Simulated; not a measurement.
# Zr2N: element swaps in one structure, part 3 of 3

The structure type of Zr2N is kept and its elements are changed: Zr → Ru. Wanted are volume, gap and formation energy of each.

DFT r2SCAN, scalar-relativistic, plane waves, PAW. Earlier steps stand in the parts before.

## 5. Relaxing cell and atoms (Ru2N)

File input.yaml:

```yaml
crystal:
  lattice:
    - [4.9543304688, 0.0, 0.0]
    - [0.0, 4.9543304688, 0.0]
    - [0.0, 0.0, 2.809194981]
  atoms:
    - { symbol: Ru, position: [0.280843685, 0.280843685, 0.0] }
    - { symbol: Ru, position: [0.719156315, 0.719156315, 0.0] }
    - { symbol: Ru, position: [0.780843685, 0.219156315, 0.5] }
    - { symbol: Ru, position: [0.219156315, 0.780843685, 0.5] }
    - { symbol: "N", position: [0.0, 0.0, 0.0] }
    - { symbol: "N", position: [0.5, 0.5, 0.5] }
basis:
  ecutwfc: 500
kpoints:
  mp_grid: { grid: [8, 8, 12] }
hamiltonian:
  xc: r2scan
scf:
  occupations: { method: gaussian, width: 0.1 }
output:
  forces: true
  stress: true
  eigenvalues: true
relax:
  adjacent_minimum: "off"
  f_tol: 0.01
  max_steps: 60
  cell: { stress_tol: 0.1 }
```

Started as:

```
dft run input.yaml --threads 1 --pin off --max-ram 2560MiB --backend cpu --events-out ev --progress --plain --runs-dir out
```

The program printed:

```text
Warning: RAYON_NUM_THREADS=1 ignored (pool sized by the plan → 1); use --threads N
Engine: dft, x86_64-unknown-linux-gnu
Pseudopotentials: kind: paw
Pseudopotential: Ru, paw, valence charge 16, recommended cutoff 500 eV (meta_gga), Ru.paw
Pseudopotential: N, paw, valence charge 5, recommended cutoff 500 eV (meta_gga), N.paw
Functional definition: r2SCAN
  parameter k0 = 0.174
  parameter k1 = 0.065
  parameter a1 = 4.9479
  exchange = r2scan_x(k0 = k0, k1 = k1, a1 = a1)
  correlation = r2scan_c
Crystal: 6 atoms, lattice volume = 68.953 Å³
Basis set: ecut = 500 eV, 1743 PW (Γ), exchange–correlation on 160×160×96 points (64 copies of the dense FFT grid, shifted against one another)
Bands: 45, of which v1, the nominal top of the filled ones, is band 37 counted from 1 (36 counted from 0)
Symmetry: 16 space group operations
Space group: P42/mnm (ITA 136), of the structure as read, at distance tolerance 4.1e-5 Å
k-points: 105 of 768
Non-local potential: Ru, projectors of the file, l = 0: 3, l = 1: 2, l = 2: 2, l = 3: 1
Non-local potential: N, projectors of the file, l = 0: 2, l = 1: 2, l = 2: 1
PAW form: soft (Blöchl's): semilocal exchange-correlation on the pseudo side does not see the compensation charge
PAW frozen core: Ru, regenerated for the run's functional (the file was generated under x = pbe(κ = 0.804, μ = 0.2195149727645171), c = pbe(β = 0.06672455060314922))
PAW frozen core: N, regenerated for the run's functional (the file was generated under x = pbe(κ = 0.804, μ = 0.2195149727645171), c = pbe(β = 0.06672455060314922))
PAW one-centre angular grid: Ru, 590 points (default); XC on 160 Gauss nodes
PAW one-centre angular grid: N, 302 points (default); XC on 160 Gauss nodes
Initial density: superposition of atomic densities (neutral atoms: chi_scale 0, normalization atom), corrected by the library's trained network
Initial wavefunctions: pseudopotential atomic-orbital guess
Functional: x = r2scan, c = r2scan; τ floored in thin density (d = 2e-4 eV/Å³)
SCF iter   1: F=—  HF=-24329.894420 eV  |F-HF|=—  |Δ(HF+E_count)|=         —  Δρ=1.62e-2  dr2=7.71e-2  dr2_τ=1.79e-1  ethr=1.77e-3  ⟨swp⟩=5.5  Hψ=16915  notcnv=0
preconditioner: auto → Kerker (q_TF=auto, 2.761 Å⁻¹)  [metal: Δε(μ)=0.005 eV  Ē_g=7.561 eV  σ=0.100 eV  W_gap=0.03  n_scr=22 (ndim 8)  ℏωp=29.0 eV  f_vac=0.000  D(μ)=5.36/eV (n_scr^D=66)]
SCF iter   2: F=—  HF=-24330.004600 eV  |F-HF|=—  |Δ(HF+E_count)|=   1.10e-1  Δρ=8.75e-3  dr2=1.92e-2  dr2_τ=2.29e-3  ethr=1.04e-4  ⟨swp⟩=2.0  Hψ=8281  notcnv=0  defer=116
SCF iter   3: F=—  HF=-24330.009963 eV  |F-HF|=—  |Δ(HF+E_count)|=   5.36e-3  Δρ=2.76e-3  dr2=3.42e-3  dr2_τ=9.30e-4  ethr=2.60e-5  ⟨swp⟩=2.5  Hψ=7996  notcnv=0  defer=116
SCF iter   4: F=—  HF=-24330.010777 eV  |F-HF|=—  |Δ(HF+E_count)|=   8.14e-4  Δρ=8.72e-4  dr2=3.00e-4  dr2_τ=2.77e-5  ethr=4.62e-6  ⟨swp⟩=2.4  Hψ=6662  notcnv=0  defer=116
SCF iter   5: F=—  HF=-24330.010947 eV  |F-HF|=—  |Δ(HF+E_count)|=   1.70e-4  Δρ=2.15e-4  dr2=2.92e-5  dr2_τ=1.91e-6  ethr=4.05e-7  ⟨swp⟩=2.0  Hψ=6725  notcnv=0  defer=116
SCF iter   6: F=—  HF=-24330.010965 eV  |F-HF|=—  |Δ(HF+E_count)|=   1.78e-5  Δρ=5.11e-5  dr2=1.76e-6  dr2_τ=8.87e-8  ethr=3.94e-8  ⟨swp⟩=2.0  Hψ=6960  notcnv=0  defer=116
SCF iter   7: F=—  HF=-24330.010966 eV  |F-HF|=—  |Δ(HF+E_count)|=   1.08e-6  Δρ=2.63e-5  dr2=3.62e-7  dr2_τ=2.62e-8  ethr=2.38e-9  ⟨swp⟩=2.0  Hψ=8061  notcnv=0  defer=116
SCF iter   8: F=-24330.010966 eV  HF=-24330.010966 eV  |F-HF|=1.88e-8  |Δ(HF+E_count)|=   1.38e-7  Δρ=5.84e-6  dr2=2.61e-8  dr2_τ=8.71e-10  ethr=1.35e-10  ⟨swp⟩=9.5  Hψ=18762  notcnv=0
SCF 1 converged in 8 iterations: F = -24330.010966 eV  dr2 = 2.61e-8
relax step   1: F+E_penalty+E_count = -24330.01096600 eV  Δ(F+E_penalty+E_count) = +0.000e0 eV  max|allowed force component| = 2.813e-2 eV/Å  Δτ_max = 0.0000 Å  P = +0.296 GPa  Ω = 68.953 Å³  (8 SCF iters, dr2 threshold 1.00e-7 eV, accepted)
Crystal: 6 atoms, lattice volume = 68.964 Å³
Basis set: ecut = 500 eV, 1751 PW (Γ), exchange–correlation on 160×160×96 points (64 copies of the dense FFT grid, shifted against one another)
Initial density: handed on by an earlier stage of this run
Initial wavefunctions: those handed on with the density
iter 1 solved again at ethr=4.60e-7 eV; its pass at ethr=3.10e-3 eV (dr2=3.40e-4 eV) is discarded
SCF iter   1: F=—  HF=-24330.005451 eV  |F-HF|=—  |Δ(HF+E_count)|=         —  Δρ=1.11e-3  dr2=3.32e-4  dr2_τ=1.44e-2  ethr=4.60e-7  ⟨swp⟩=2.0  Hψ=22786  notcnv=0
preconditioner: auto → Kerker (q_TF=auto, 2.761 Å⁻¹)  [metal: Δε(μ)=0.002 eV  Ē_g=7.534 eV  σ=0.100 eV  W_gap=0.01  n_scr=22 (ndim 8)  ℏωp=29.0 eV  f_vac=0.000  D(μ)=5.19/eV (n_scr^D=66)]
SCF iter   2: F=—  HF=-24330.013053 eV  |F-HF|=—  |Δ(HF+E_count)|=   7.60e-3  Δρ=5.63e-4  dr2=6.78e-5  dr2_τ=1.15e-5  ethr=4.49e-7  ⟨swp⟩=2.5  Hψ=8769  notcnv=0
SCF iter   3: F=—  HF=-24330.013082 eV  |F-HF|=—  |Δ(HF+E_count)|=   2.90e-5  Δρ=2.56e-4  dr2=1.64e-5  dr2_τ=2.64e-6  ethr=9.16e-8  ⟨swp⟩=2.4  Hψ=6368  notcnv=0
SCF iter   4: F=—  HF=-24330.013094 eV  |F-HF|=—  |Δ(HF+E_count)|=   1.15e-5  Δρ=5.81e-5  dr2=1.78e-6  dr2_τ=3.88e-7  ethr=2.21e-8  ⟨swp⟩=2.1  Hψ=7295  notcnv=0
SCF iter   5: F=-24330.013095 eV  HF=-24330.013095 eV  |F-HF|=6.22e-8  |Δ(HF+E_count)|=   7.13e-7  Δρ=2.62e-5  dr2=3.89e-7  dr2_τ=3.03e-8  ethr=8.11e-10  ⟨swp⟩=5.2  Hψ=19292  notcnv=0
SCF 2 converged in 5 iterations: F = -24330.013095 eV  dr2 = 3.89e-7
relax step   2: F+E_penalty+E_count = -24330.01309481 eV  Δ(F+E_penalty+E_count) = -2.129e-3 eV  max|allowed force component| = 8.168e-3 eV/Å  Δτ_max = 0.0044 Å  P = +0.171 GPa  Ω = 68.964 Å³  energy of the carried Pulay correction = -9.385e-6 eV  (5 SCF iters, dr2 threshold 6.00e-7 eV, accepted)
Crystal: 6 atoms, lattice volume = 69.017 Å³
iter 1 solved again at ethr=1.89e-8 eV; its pass at ethr=3.10e-3 eV (dr2=1.40e-5 eV) is discarded
SCF iter   1: F=—  HF=-24330.012987 eV  |F-HF|=—  |Δ(HF+E_count)|=         —  Δρ=1.30e-4  dr2=9.80e-6  dr2_τ=1.05e-4  ethr=1.89e-8  ⟨swp⟩=2.0  Hψ=18436  notcnv=0
preconditioner: auto → Kerker (q_TF=auto, 2.760 Å⁻¹)  [metal: Δε(μ)=0.002 eV  Ē_g=7.527 eV  σ=0.100 eV  W_gap=0.01  n_scr=22 (ndim 8)  ℏωp=29.0 eV  f_vac=0.000  D(μ)=5.18/eV (n_scr^D=66)]
SCF iter   2: F=—  HF=-24330.013084 eV  |F-HF|=—  |Δ(HF+E_count)|=   9.65e-5  Δρ=6.37e-5  dr2=1.50e-6  dr2_τ=2.87e-7  ethr=1.32e-8  ⟨swp⟩=2.0  Hψ=8629  notcnv=0
SCF iter   3: F=—  HF=-24330.013084 eV  |F-HF|=—  |Δ(HF+E_count)|=   7.82e-8  Δρ=3.08e-5  dr2=3.20e-7  dr2_τ=4.39e-8  ethr=2.02e-9  ⟨swp⟩=2.0  Hψ=5510  notcnv=0
SCF iter   4: F=-24330.013084 eV  HF=-24330.013084 eV  |F-HF|=1.07e-8  |Δ(HF+E_count)|=   1.05e-7  Δρ=1.07e-5  dr2=6.13e-8  dr2_τ=6.61e-9  ethr=2.14e-10  ⟨swp⟩=4.0  Hψ=16774  notcnv=0
SCF 3 converged in 4 iterations: F = -24330.013084 eV  dr2 = 6.13e-8
relax step   3: F+E_penalty+E_count = -24330.01308373 eV  Δ(F+E_penalty+E_count) = +1.107e-5 eV  max|allowed force component| = 5.681e-3 eV/Å  Δτ_max = 0.0003 Å  P = -0.072 GPa  Ω = 69.017 Å³  energy of the carried Pulay correction = -5.406e-5 eV  (4 SCF iters, dr2 threshold 1.58e-7 eV, accepted)
Initial wavefunctions: pseudopotential atomic-orbital guess (no wavefunctions were taken with the density)
iter 1 solved again at ethr=1.05e-7 eV; its pass at ethr=3.10e-3 eV (dr2=7.76e-5 eV) is discarded
SCF iter   1: F=—  HF=-24330.013074 eV  |F-HF|=—  |Δ(HF+E_count)|=         —  Δρ=1.07e-4  dr2=2.43e-7  dr2_τ=3.76e-7  ethr=1.05e-7  ⟨swp⟩=3.4  Hψ=29893  notcnv=0
preconditioner: auto → Kerker (q_TF=auto, 2.760 Å⁻¹)  [metal: Δε(μ)=0.002 eV  Ē_g=7.528 eV  σ=0.100 eV  W_gap=0.01  n_scr=22 (ndim 8)  ℏωp=29.0 eV  f_vac=0.000  D(μ)=5.18/eV (n_scr^D=66)]
SCF iter   2: F=—  HF=-24330.013110 eV  |F-HF|=—  |Δ(HF+E_count)|=   3.54e-5  Δρ=5.43e-5  dr2=7.24e-8  dr2_τ=9.11e-7  ethr=3.28e-10  ⟨swp⟩=2.0  Hψ=7548  notcnv=0
SCF iter   3: F=—  HF=-24330.013125 eV  |F-HF|=—  |Δ(HF+E_count)|=   1.52e-5  Δρ=2.65e-6  dr2=4.77e-9  dr2_τ=7.30e-10  ethr=9.79e-11  ⟨swp⟩=2.0  Hψ=6927  notcnv=0
SCF iter   4: F=—  HF=-24330.013125 eV  |F-HF|=—  |Δ(HF+E_count)|=   3.35e-9  Δρ=1.30e-6  dr2=1.22e-9  dr2_τ=2.88e-10  ethr=6.44e-12  ⟨swp⟩=2.0  Hψ=6891  notcnv=0
SCF iter   5: F=-24330.013125 eV  HF=-24330.013125 eV  |F-HF|=1.13e-10  |Δ(HF+E_count)|=   3.18e-9  Δρ=4.61e-7  dr2=1.42e-10  dr2_τ=1.88e-11  ethr=1.00e-12  ⟨swp⟩=3.0  Hψ=19684  notcnv=0
SCF 4 converged in 5 iterations: F = -24330.013125 eV  dr2 = 1.42e-10
relax step   4: F+E_penalty+E_count = -24330.01312483 eV  Δ(F+E_penalty+E_count) = -4.110e-5 eV  max|allowed force component| = 5.685e-3 eV/Å  Δτ_max = 0.0000 Å  P = -0.072 GPa  Ω = 69.017 Å³  stress off target by 9.09e-2 GPa  SCF on the basis re-selected at this cell (its energy is not comparable with the rows above)  (5 SCF iters)
basis re-selected at this cell: Δ(F+E_penalty+E_count) = -4.110e-5 eV, ΔP = +0.000 GPa vs the last step (what re-selecting the basis moved, of the pressure what is left beyond the Pulay correction that the steps carried, after the strain that the cell walked since its last selection, with what the two solves' SCF thresholds leave and, on support functions, any second-order correction that the steps lacked; it is no measure of the basis error at this ecutwfc). This SCF's stress stands 9.09e-2 GPa from its target on what of the cell is left free (relax.cell.stress_tol is 1.00e-1 GPa) and its largest allowed force component is 5.69e-3 eV/Å (relax.f_tol is 1.00e-2 eV/Å): within both
SCF converged after 5 iterations
Free energy (F): -24330.013125 eV
Harris-Foulkes:  -24330.013125 eV  (|F-HF|=1.13e-10)
Internal energy: -24329.987239 eV  (E = F + TS)
E sigma→0 (E₀):  -24330.000182 eV
Entropy (-TS):   -0.025885 eV (-4.314 meV/atom)
Fermi energy:    20.889336 eV
--- Per-component energies (eV) ---
  E_band       = -361.840746
  E_kinetic    = 2322.930042
  E_local      = -5877.483578  (includes V_loc(G=0)·N_el)
  E_nonlocal   = 1472.314398
  E_hartree    = 1912.218145
  E_xc         = -853.109716
  E_vxc        = -1230.753766  (∫ρ·V_xc dr)
  E_paw        = -14176.546208  (= ΣΔE_a)
  E_vpaw       = -957.017034  (= ΣTr[D̂ρ^β])
  E_aug_tail   = 0.000339  (compensation charges beyond the density's cutoff)
  E_vtau       = 83.733209  (kinetic-family band-sum trace: ∫τ·v_τ [+ j·A + Jᵃ·Aᵃ] dr)
  E_ewald      = -9129.007710
  E_core_change = -1.302952  (= ΣΔE_core)
  E_smearing   = -0.025885  (= −TS)
  E_closure    = 0.000000  (closes the sum)
  Σ components = -24330.013125   (vs F -24330.013125, Δ=0.00e0)
--- Forces (eV/Å), atoms counted from 1 ---
  atom   1  Ru    -0.00568537    -0.00568537    -0.00000000
  atom   2  Ru     0.00568537     0.00568537     0.00000000
  atom   3  Ru    -0.00568537     0.00568537     0.00000000
  atom   4  Ru     0.00568537    -0.00568537    -0.00000000
  atom   5  N     -0.00000000     0.00000000    -0.00000000
  atom   6  N     -0.00000000     0.00000000     0.00000000
  max |Σ_I F_I| component: 3.47e-18 eV/Å
--- Stress (GPa, compression-positive) ---
       -0.090881       0.000000      -0.000000
        0.000000      -0.090881       0.000000
       -0.000000       0.000000      -0.033625
  P = ⅓ Tr σ = -0.0718 GPa (-0.718 kbar)
--- Band table (eV; the first three rows and the last of 105) ---
  k-point 0: bands = ["-54.5905", "-54.5239", "-54.5239", "-54.4724", "-24.5324", "-24.1673", "-24.1673", "-23.8897", "-23.7215", "-23.6965", "-23.6008", "-23.6008", "-23.5087", "-23.3664", "-23.3664", "-23.1934", "1.5794", "3.4833", "11.6821", "11.6821", "13.2546", "13.7146", "13.7146", "14.5650", "15.3195", "16.3012", "16.8834", "18.0526", "18.5009", "18.5599", "18.5599", "18.6487", "18.6487", "19.6270", "19.6270", "19.7250", "19.8783", "21.2175", "21.2175", "21.7902", "22.1337", "22.3380", "23.3718", "23.3718", "23.5330"]
  k-point 1: bands = ["-54.5859", "-54.5213", "-54.5213", "-54.4718", "-24.5183", "-24.1604", "-24.1604", "-23.8969", "-23.7464", "-23.6853", "-23.6295", "-23.6295", "-23.5416", "-23.3672", "-23.3672", "-23.1993", "1.6474", "3.4798", "11.7938", "11.7938", "13.0797", "13.7330", "13.7330", "14.7176", "15.2520", "16.2852", "16.9415", "17.9319", "17.9319", "18.2207", "18.3868", "18.9830", "18.9830", "19.4371", "19.6303", "19.6303", "19.8821", "21.5485", "21.5485", "21.6526", "21.9995", "22.9595", "23.3394", "23.3394", "23.6989"]
  k-point 2: bands = ["-54.5728", "-54.5140", "-54.5140", "-54.4704", "-24.4778", "-24.1413", "-24.1413", "-23.9193", "-23.8131", "-23.7075", "-23.7075", "-23.6532", "-23.6314", "-23.3697", "-23.3697", "-23.2170", "1.8388", "3.4643", "12.0896", "12.0896", "12.6711", "13.7509", "13.7509", "14.8034", "15.1264", "16.5738", "17.0860", "17.2621", "17.2621", "18.1232", "18.6335", "18.7178", "19.1900", "19.1900", "19.5201", "19.5201", "20.2282", "21.3961", "21.7154", "22.3089", "22.3089", "23.2465", "23.2465", "23.7754", "24.1569"]
  k-point 104: bands = ["-54.4904", "-54.4904", "-54.4855", "-54.4855", "-24.3404", "-24.3404", "-24.0825", "-24.0825", "-24.0563", "-24.0563", "-23.8489", "-23.8489", "-23.3771", "-23.3771", "-23.3473", "-23.3473", "2.9196", "2.9196", "12.4786", "12.4786", "12.5770", "12.5770", "13.1054", "13.1054", "16.1946", "16.1946", "16.2986", "16.2986", "18.6256", "18.6256", "18.7684", "18.7684", "20.9205", "20.9205", "21.2702", "21.2702", "21.4923", "21.4923", "21.5491", "21.5491", "23.4004", "23.4004", "23.7854", "23.7854", "26.9142"]
--- Relaxed structure (3 steps of the walk, 3 accepted, 1 SCFs on fresh bases) ---
  F+E_penalty+E_count = -24330.01312483 eV   max|allowed force component| = 5.685e-3 eV/Å   (the final SCF, on the basis selected at the relaxed cell)
  cell:  # Å, volume = 69.0175 Å³
    - [4.96855087901788, 7.5623750025997315e-34, 1.8615076929476263e-33]
    - [8.725817310691999e-34, 4.96855087901788, -3.490326924276799e-34]
    - [1.3193856619610931e-33, -1.9790784929416395e-34, 2.7957584072128925]
  atoms:
    - { symbol: Ru, position: [0.2801859386587989, 0.2801859386587989, 6.123807036957649e-35] }
    - { symbol: Ru, position: [0.719814061341201, 0.719814061341201, -5.873855729326729e-35] }
    - { symbol: Ru, position: [0.780185938658799, 0.2198140613412011, 0.5] }
    - { symbol: Ru, position: [0.2198140613412011, 0.780185938658799, 0.5] }
    - { symbol: N, position: [-3.19140634272424e-20, 1.458928613816796e-20, -4.441099126656601e-36] }
    - { symbol: N, position: [0.49999999999999994, 0.49999999999999994, 0.5] }
```

Wall time 4.1 min (1 thread of Intel Xeon at 2.50GHz (Skylake/Cascade Lake), shared host); peak memory 0.76 GiB.

The steps of the relaxation:

| step | E - E(step 1) (eV/cell) | largest force component (eV/Å) | pressure (GPa) | volume (Å³) |
| --- | --- | --- | --- | --- |
| 1 | 0.0000 | 0.0281 | 0.30 | 68.95 |
| 2 | -0.0021 | 0.0082 | 0.17 | 68.96 |
| 3 | -0.0021 | 0.0057 | -0.07 | 69.02 |
| 4 | -0.0022 | 0.0057 | -0.07 | 69.02 |

Step 1 is the start. Step 4 repeats the geometry before it on a plane-wave basis chosen anew for that cell, so its energy need not be comparable with the rows above.

|  | before | after | change |
| --- | --- | --- | --- |
| a (Å) | 4.954 | 4.969 | +0.3 % |
| b (Å) | 4.954 | 4.969 | +0.3 % |
| c (Å) | 2.809 | 2.796 | -0.5 % |
| volume (Å³/atom) | 11.49 | 11.50 | +0.1 % |
| shortest distance (Å) | 1.968 | 1.969 | +0.1 % |
| space group (0.01 Å) | P4_2/mnm | P4_2/mnm | same |

The run keeps the 16 symmetry operations of the start, so it could not have lowered the symmetry.

## 6. Comparison

Lengths are those of the vectors of the cell that was run:

```
   swap  formula  volume (Å³/atom)  a (Å)  b (Å)  c (Å)  gap (eV)     space group  ΔH_f (eV/atom)
   none     Zr2N             16.14  5.417  5.417  3.300     metal  P4_2/mnm (136)          -1.390
Zr → Ru     Ru2N             11.50  4.969  4.969  2.796     metal  P4_2/mnm (136)           0.409
```

Lengths are those of the computed cell. ΔH_f is taken against the elements in their standard states, computed with the same functional; temperature and zero-point motion are left out.

## 7. Results

What follows sums up all 3 parts.

```
      quantity                                                value
Zr → Ru (Ru2N)  11.50 Å³/atom, gap none (metal), ΔH_f +0.41 eV/atom
```

**Reading.** The volume per atom moves by -28.7 % with Zr → Ru. Both are metals at this level. Zr2N has the lowest formation energy in this structure (-1.39 eV/atom). Ru2N lies above the elements, so it would not form from them in this structure. A negative value alone does not show stability: other structures and competing compounds were not computed. Some runs ended without the moments they were started with.
